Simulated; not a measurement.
# TiO: the cost of one run

Program: an electronic-structure code. Level of theory: DFT, PBE, plane-wave PAW, default files, scalar-relativistic, frozen cores, as far as a step names no other. These are calculated values, not measurements.

## Step 1: The system as given

The structure is monoclinic, space group C2/m (No. 12). The conventional cell has a = 9.340 Å, b = 4.142 Å, c = 5.855 Å, α = 90.00°, β = 107.53°, γ = 90.00°. Around Ti (site symmetry 2/m) lie 4 O at 2.03 to 2.23 Å. Around Ti (site symmetry m) lie 5 O at 1.95 to 2.17 Å. Around Ti (site symmetry m) lie 5 O at 2.07 to 2.11 Å. O (site symmetry m) is surrounded by 5 Ti at 1.95 to 2.23 Å. O (site symmetry m) has 5 Ti at 2.03 to 2.17 Å as nearest neighbours. O (site symmetry 2/m) has 4 Ti at 2.04 to 2.07 Å as nearest neighbours.

As a file:

```
Ti O
1.0
     4.67000   -2.07100    0.00000
     4.67000    2.07100    0.00000
    -1.76356    0.00000    5.58309
Ti O
5 5
Direct
  0.00000 0.00000 0.50000
  0.33600 0.33600 0.16400
  0.66400 0.66400 0.83600
  0.34000 0.34000 0.66660
  0.66000 0.66000 0.33340
  0.18100 0.18100 0.32400
  0.81900 0.81900 0.67600
  0.16500 0.16500 0.81900
  0.83500 0.83500 0.18100
  0.50000 0.50000 0.00000
```

The earlier run gave: no gap over 0.1 eV on the mesh, largest force 2.024 eV/Å, pressure 2.3 GPa.

The printed gradients, by site:

```tsv
site	atoms	first shell	V_zz (10²¹ V/m²)	η	C_Q (MHz)
Ti1	1	4 O at 2.03–2.23 Å	7.69	0.50	45.9 (⁴⁹Ti)
Ti2	2, 3	5 O at 1.95–2.17 Å	-2.98	0.56	-17.8 (⁴⁹Ti)
Ti4	4, 5	5 O at 2.07–2.11 Å	-2.77	0.42	-16.6 (⁴⁹Ti)
O6	6, 7	5 Ti at 1.95–2.23 Å	1.41	0.66	-0.875 (¹⁷O)
O8	8, 9	5 Ti at 2.03–2.17 Å	-0.81	0.46	0.498 (¹⁷O)
O10	10	4 Ti at 2.04–2.07 Å	-3.71	0.42	2.29 (¹⁷O)
```

V_zz is the principal component of the electric field gradient with the largest magnitude, η = (V_xx − V_yy)/V_zz and C_Q = eQV_zz/h. Q values from Pyykkö, Mol. Phys. 116, 1328 (2018).

## Step 2: A check on settings: hamiltonian.dispersion = d4, total_charge = 1

input.yaml reads:

```yaml
crystal:
  lattice:
    - [4.67, -2.071, 0.0]
    - [4.67, 2.071, 0.0]
    - [-1.7635559969, 0.0, 5.5830901162]
  atoms:
    - { symbol: Ti, position: [0.0, 0.0, 0.5], spin: 2.0 }
    - { symbol: Ti, position: [0.336, 0.336, 0.164], spin: 2.0 }
    - { symbol: Ti, position: [0.664, 0.664, 0.836], spin: 2.0 }
    - { symbol: Ti, position: [0.34, 0.34, 0.6666], spin: 2.0 }
    - { symbol: Ti, position: [0.66, 0.66, 0.3334], spin: 2.0 }
    - { symbol: O, position: [0.181, 0.181, 0.324] }
    - { symbol: O, position: [0.819, 0.819, 0.676] }
    - { symbol: O, position: [0.165, 0.165, 0.819] }
    - { symbol: O, position: [0.835, 0.835, 0.181] }
    - { symbol: O, position: [0.5, 0.5, 0.0] }
magnetization:
  spin_polarized: true
kpoints:
  mp_grid: { grid: [10, 10, 7] }
scf:
  occupations: { method: fermi_dirac, width: 0.05 }
hamiltonian:
  xc: pbe
  pseudopotentials: { kind: paw, frozen_core: stored }
  dispersion: d4
output:
  forces: true
  stress: true
  populations: true
  efg: { quadrupole_moments_barn: { Ti: 0.247, O: -0.02558 } }
  write_density: true
  write_potential: true
  elf: true
  volumetric_format: npy
total_charge: 1
```

Run with:

```
dft run input.yaml --threads 4 --pin off --max-ram 8192MiB --backend cpu --events-out ev --progress --plain --runs-dir out
```

Q: Estimate wall time and peak memory on 4 threads of Intel Xeon 6975P-C (Granite Rapids), shared host.

About 45 s, with a peak of 1.8 GiB.
